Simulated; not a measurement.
# SnPt: stress in a strained cell

Aim: deform SnPt (equal xx and yy strain of -2 %) and compute stress, forces and field gradients with LAPW, PAW and all-electron datasets made for the crystal.

Program: an electronic-structure code. Level of theory: DFT PBEsol, scalar-relativistic. These are calculated values, not measurements.

### Step 1. The structure to begin with

It takes space group P6_3/mmc (No. 194, hexagonal). Conventional cell: a = 4.101 Å, b = 4.101 Å, c = 5.441 Å, α = 90.00°, β = 90.00°, γ = 120.00°. Sn (site symmetry -6m2) has 6 Pt at 2.73 Å as nearest neighbours. Pt (site symmetry -3m) is surrounded by 2 Pt at 2.72 Å and 6 Sn at 2.73 Å.

Structure file:

```cif
data_structure
_symmetry_space_group_name_H-M 'P 1'
_symmetry_Int_Tables_number 1
_cell_length_a 4.1014
_cell_length_b 4.1014
_cell_length_c 5.4405
_cell_angle_alpha 90.000
_cell_angle_beta 90.000
_cell_angle_gamma 120.000
_cell_volume 79.26
loop_
_atom_site_label
_atom_site_type_symbol
_atom_site_fract_x
_atom_site_fract_y
_atom_site_fract_z
_atom_site_occupancy
Sn1 Sn 0.33333 0.66667 0.25000 1
Sn2 Sn 0.66667 0.33333 0.75000 1
Pt1 Pt 0.00000 0.00000 0.00000 1
Pt2 Pt 0.00000 0.00000 0.50000 1
```

Atoms are numbered in the order of the input: Sn1, Sn2, Pt3, Pt4.

### Step 2. The deformed structure

Space group P6_3/mmc before, P6_3/mmc after.

### Step 3. LAPW, all electrons

Input file input.yaml:

```yaml
crystal:
  lattice:
    - [4.0193734466, 0.0, 0.0]
    - [-2.0096867233, 3.480879512, 0.0]
    - [0.0, 0.0, 5.4405]
  atoms:
    - { symbol: Sn, position: [0.3333333333, 0.6666666667, 0.25] }
    - { symbol: Sn, position: [0.6666666667, 0.3333333333, 0.75] }
    - { symbol: Pt, position: [0.0, 0.0, 0.0] }
    - { symbol: Pt, position: [0.0, 0.0, 0.5] }
kpoints:
  mp_grid: { grid: [9, 9, 6] }
  band_path:
    path:
      - [0.0, 0.0, 0.0]
      - [0.5, 0.0, 0.0]
      - [0.3333333333, 0.3333333333, 0.0]
      - [0.0, 0.0, 0.0]
      - [0.0, 0.0, 0.5]
      - [0.5, 0.0, 0.5]
      - [0.3333333333, 0.3333333333, 0.5]
      - [0.0, 0.0, 0.5]
      - [0.5, 0.0, 0.5]
    npoints: 5
scf:
  occupations: { method: fermi_dirac, width: 0.08 }
hamiltonian:
  xc: pbesol
  pseudopotentials: { kind: all_electron, lapw: { basis_error: 0.0005 } }
output:
  forces: true
  stress: true
  eigenvalues: true
```

Command:

```
$ dft run input.yaml --threads 1 --pin off --max-ram 4096MiB --backend cpu --events-out ev --progress --plain --runs-dir out
```

Standard output (excerpt; [...] marks lines left out):

```text
LAPW: plane waves up to 8.997 Å⁻¹, error target 5.0e-4 eV per atom; small_component_spin mean_spin; Sn in spheres of 1.338 Å, 22 of its electrons in bands, Dirac shells []; Pt in spheres of 1.352 Å, 42 of its electrons in bands, Dirac shells []
[...]
Pseudopotentials: kind: all_electron
Pseudopotential: Sn, LAPW, valence charge 22, Koelling and Harmon's equation, gaussian nucleus
Pseudopotential: Pt, LAPW, valence charge 42, Koelling and Harmon's equation, gaussian nucleus
Functional definition: PBEsol
[...]
Crystal: 4 atoms, lattice volume = 76.118 Å³
Basis set: ecut = 308.38381470367466 eV, 939 PW (Γ), exchange–correlation at level 2
Bands: 77, of which v1, the nominal top of the filled ones, is band 64 counted from 1 (63 counted from 0)
Symmetry: 24 space group operations
Space group: P63/mmc (ITA 194), of the structure as read, at distance tolerance 4.2e-5 Å
k-points: 48 of 486
[...]
SCF iter   1: F=—  HF=-1337669.314727 eV  |F-HF|=—  |Δ(HF+E_count)|=         —  Δρ=2.65e-2  dr2=3.29e-1  ethr=2.56e-4  ⟨swp⟩=2.9  Hψ=23692  notcnv=0
[...]
the basis was enlarged: its passes take 1021.9 KiB over the memory plan, 1 of 1 planned eigensolver slots
[...]
SCF iter   7: F=-1337668.601119 eV  HF=-1337668.601119 eV  |F-HF|=4.91e-8  |Δ(HF+E_count)|=   4.40e-6  Δρ=1.47e-5  dr2=8.45e-8  ethr=1.55e-9  ⟨swp⟩=2.0  Hψ=10535  notcnv=0
[...]
NSCF: frozen V_eff on 41 k-points
SCF converged after 7 iterations
Free energy (F): -1337668.601119 eV
[...]
E sigma→0 (E₀):  -1337668.585469 eV
Entropy (-TS):   -0.031301 eV (-7.825 meV/atom)
Fermi energy:    21.477009 eV
[...]
--- Forces (eV/Å), atoms counted from 1 ---
  atom   1  Sn    -0.00000000     0.00000000     0.00000000
  atom   2  Sn     0.00000000     0.00000000    -0.00000000
  atom   3  Pt     0.00000000     0.00000000    -0.00000000
  atom   4  Pt     0.00000000    -0.00000000     0.00000000
[...]
--- Stress (GPa, compression-positive) ---
        9.628514      -0.000000       0.000000
       -0.000000       9.628514      -0.000000
        0.000000      -0.000000       5.651617
  P = ⅓ Tr σ = 8.3029 GPa (83.029 kbar)
--- Band table (eV; the first three rows and the last of 48) ---
[...]
```

Run time: 2.3 min. Hardware: 1 thread of Arm Neoverse V1, shared host; peak memory 0.84 GiB.

This run gives: pressure 8.30 GPa; no gap.

### Step 4. PAW with frozen cores

Input file input.yaml:

```yaml
crystal:
  lattice:
    - [4.0193734466, 0.0, 0.0]
    - [-2.0096867233, 3.480879512, 0.0]
    - [0.0, 0.0, 5.4405]
  atoms:
    - { symbol: Sn, position: [0.3333333333, 0.6666666667, 0.25] }
    - { symbol: Sn, position: [0.6666666667, 0.3333333333, 0.75] }
    - { symbol: Pt, position: [0.0, 0.0, 0.0] }
    - { symbol: Pt, position: [0.0, 0.0, 0.5] }
kpoints:
  mp_grid: { grid: [9, 9, 6] }
scf:
  occupations: { method: fermi_dirac, width: 0.08 }
hamiltonian:
  xc: pbesol
  pseudopotentials: { kind: paw }
output:
  forces: true
  stress: true
  eigenvalues: true
  efg: { contact_densities: true }
  write_density: true
  write_potential: true
  elf: true
  volumetric_format: npy
```

Command:

```
$ dft run input.yaml --threads 1 --pin off --max-ram 4096MiB --backend cpu --events-out ev --progress --plain --runs-dir out
```

Standard output (excerpt; [...] marks lines left out):

```text
Sn, Pt: output.efg is read without spin–orbit coupling, which moves field gradients at and beside such atoms by some per cent and up to a factor of two; PAW files take it under magnetization.noncollinear and magnetization.spin_orbit
[...]
Pseudopotentials: kind: paw
Pseudopotential: Sn, paw, valence charge 14, recommended cutoff 420 eV (normal)
Pseudopotential: Pt, paw, valence charge 18, recommended cutoff 420 eV (normal)
[... 1 set-up line as earlier in the session ...]
[...]
Crystal: 4 atoms, lattice volume = 76.118 Å³
Basis set: ecut = 420 eV, 1507 PW (Γ), exchange–correlation on 54×54×80 points (8 copies of the dense FFT grid, shifted against one another)
Bands: 39, of which v1, the nominal top of the filled ones, is band 32 counted from 1 (31 counted from 0)
[... 2 set-up lines as earlier in the session ...]
k-points: 48 of 486
[...]
--- Stress (GPa, compression-positive) ---
        9.661354      -0.000000       0.000000
       -0.000000       9.661354       0.000000
        0.000000       0.000000       5.685207
  P = ⅓ Tr σ = 8.3360 GPa (83.360 kbar)
--- PAW observables at the nuclei: V_zz in 10²¹ V/m², potentials from the cell's mean, atoms counted from 1 ---
  atom   1  Sn V_zz =    +6.041645   η = 0.0000   by run symmetry: allowed
            electrostatic potential = -8182.264180 V   contact ρ = 1234559.301649 e/Å³
  atom   2  Sn V_zz =    +6.041645   η = 0.0000   by run symmetry: allowed
            electrostatic potential = -8182.264180 V   contact ρ = 1234559.301649 e/Å³
  atom   3  Pt V_zz =   -14.185610   η = 0.0000   by run symmetry: allowed
            electrostatic potential = -16121.680690 V   contact ρ = 12069412.459854 e/Å³
  atom   4  Pt V_zz =   -14.185610   η = 0.0000   by run symmetry: allowed
            electrostatic potential = -16121.680690 V   contact ρ = 12069412.459854 e/Å³
--- Band table (eV; the first three rows and the last of 48) ---
[...]
```

It took 14 s on 1 thread of Arm Neoverse V1, shared host; peak memory 0.47 GiB.

Read from it: pressure 8.34 GPa; no gap; Vzz Sn1 6.04 (η = 0.00), Pt3 -14.19 (η = 0.00) (10²¹ V/m²).

Density in a lattice plane of the grid's cell (edges 4.02 and 5.44 Å, at 0.000 of the third edge), which holds Pt.

Ten even steps from ' ' (0.14 e/Å³) to '@' (12.02 e/Å³):
```
%%##++::                      ::++##
====::..                      ..::==
....                              ..
                                    
                                    
                                    
....                              ..
====::..                      ..::==
%%##++::                      ::++##
@@@@**--..                  ..--**@@
%%##++::                      ::++##
====::..                      ..::==
....                              ..
                                    
                                    
                                    
....                              ..
====::..                      ..::==
%%##++::                      ::++##
@@@@**--..                  ..--**@@
```
Columns run along the first of these edges and rows up along the second, over one cell in 18 and 20 even steps from the bottom left corner. Atoms in the plane (fractional): Pt at (0.00, 0.00), Pt at (0.00, 0.50).

ELF in the same plane.

Values, 12 rows by 8 columns:
```
0.66 0.56 0.33 0.31 0.27 0.31 0.33 0.56
0.34 0.30 0.32 0.31 0.26 0.31 0.32 0.30
0.34 0.32 0.34 0.29 0.26 0.29 0.34 0.32
0.34 0.30 0.32 0.31 0.26 0.31 0.32 0.30
0.66 0.56 0.33 0.31 0.27 0.31 0.33 0.56
0.67 0.64 0.36 0.30 0.24 0.30 0.36 0.64
0.66 0.56 0.33 0.31 0.27 0.31 0.33 0.56
0.34 0.30 0.32 0.31 0.26 0.31 0.32 0.30
0.34 0.32 0.34 0.29 0.26 0.29 0.34 0.32
0.34 0.30 0.32 0.31 0.26 0.31 0.32 0.30
0.66 0.56 0.33 0.31 0.27 0.31 0.33 0.56
0.67 0.64 0.36 0.30 0.24 0.30 0.36 0.64
```
Columns run along the first of these edges and rows up along the second, over one cell in 8 and 12 even steps from the bottom left corner. Atoms in the plane (fractional): Pt at (0.00, 0.00), Pt at (0.00, 0.50).

Both are smooth fields of the valence electrons: close to the nuclei they are not physical.

### Step 5. All-electron PAW on datasets made for the crystal

Changes to input.yaml since step 4:

```diff
@@ -16,3 +16,3 @@
   xc: pbesol
-  pseudopotentials: { kind: paw }
+  pseudopotentials: { kind: all_electron, datasets: crystal }
 output:
@@ -22,5 +22 @@
   efg: { contact_densities: true }
-  write_density: true
-  write_potential: true
-  elf: true
-  volumetric_format: npy
```

Command:

```
$ dft run input.yaml --threads 1 --pin off --max-ram 4096MiB --backend cpu --events-out ev --progress --plain --runs-dir out
```

Standard output (excerpt; [...] marks lines left out):

```text
[...]
band count auto-derived: 31 (N_el = 48.0; filled up to band 24; 29 by the electrons, moments and atoms)
Sn, Pt: output.efg is read without spin–orbit coupling, which moves field gradients at and beside such atoms by some per cent and up to a factor of two; PAW files take it under magnetization.noncollinear and magnetization.spin_orbit
[...]
[... 1 set-up line as earlier in the session ...]
Pseudopotential: Sn, paw, valence charge 22, recommended cutoff 280 eV (normal), Koelling and Harmon's equation, gaussian nucleus
Pseudopotential: Pt, paw, valence charge 18, recommended cutoff 280 eV (normal), Koelling and Harmon's equation, gaussian nucleus
[... 1 set-up line as earlier in the session ...]
[...]
Crystal: 4 atoms, lattice volume = 76.118 Å³
Basis set: ecut = 280 eV, 807 PW (Γ), exchange–correlation on 48×48×60 points (8 copies of the dense FFT grid, shifted against one another)
[...]
       -0.000000       9.627515      -0.000000
        0.000000      -0.000000       5.650865
  P = ⅓ Tr σ = 8.3020 GPa (83.020 kbar)
  It holds what live shells' own plane waves past their cutoff add
--- PAW observables at the nuclei: V_zz in 10²¹ V/m², potentials from the cell's mean, atoms counted from 1 ---
  atom   1  Sn V_zz =    +6.141430   η = 0.0000   by run symmetry: allowed
            electrostatic potential = -8180.252343 V   contact ρ = 1234459.034555 e/Å³
  atom   2  Sn V_zz =    +6.141430   η = 0.0000   by run symmetry: allowed
            electrostatic potential = -8180.252343 V   contact ρ = 1234459.034555 e/Å³
  atom   3  Pt V_zz =   -14.456070   η = 0.0000   by run symmetry: allowed
            electrostatic potential = -16118.730582 V   contact ρ = 12062278.827430 e/Å³
  atom   4  Pt V_zz =   -14.456070   η = 0.0000   by run symmetry: allowed
            electrostatic potential = -16118.730582 V   contact ρ = 12062278.827430 e/Å³
--- Band table (eV; the first three rows and the last of 48) ---
[... band rows left out ...]
[...]
```

It took 36 s on 1 thread of Arm Neoverse V1, shared host; peak memory 0.9 GiB.

This run gives: pressure 8.30 GPa; no gap; Vzz Sn1 6.14 (η = 0.00), Pt3 -14.46 (η = 0.00) (10²¹ V/m²).

### Step 6. Side by side

Stress (GPa, compression positive):

```csv
method,xx,yy,zz,yz,xz,xy
LAPW,9.63,9.63,5.65,0.00,0.00,0.00
PAW,9.66,9.66,5.69,0.00,0.00,0.00
crystal datasets,9.63,9.63,5.65,0.00,0.00,0.00
```

| method | pressure (GPa) | Vzz Sn1 (10²¹ V/m²) | Vzz Pt3 (10²¹ V/m²) | SCF cycles, all passes |
| --- | --- | --- | --- | --- |
| LAPW | 8.30 | – | – | 7 |
| PAW | 8.34 | 6.04 | -14.19 | 7 |
| crystal datasets | 8.30 | 6.14 | -14.46 | 10 |

### Step 7. Outcome

| quantity | value |
| --- | --- |
| pressure | LAPW 8.30, PAW 8.34, crystal datasets 8.30 GPa |
| largest shear or deviatoric stress (LAPW) | 2.65 GPa |

The largest part of the stress beyond the pressure is 2.65 GPa in size, in the zz component; the atoms are carried along and not relaxed. No run of the undeformed cell stands beside it, so the pressure holds what the given cell had before the change. PAW: stress within 0.03 GPa of LAPW. Crystal datasets: stress within 0.01 GPa of LAPW. Spin-orbit coupling is left out, though the cell holds Pt; in elements this heavy it can shift bands and gaps by tenths of an eV.
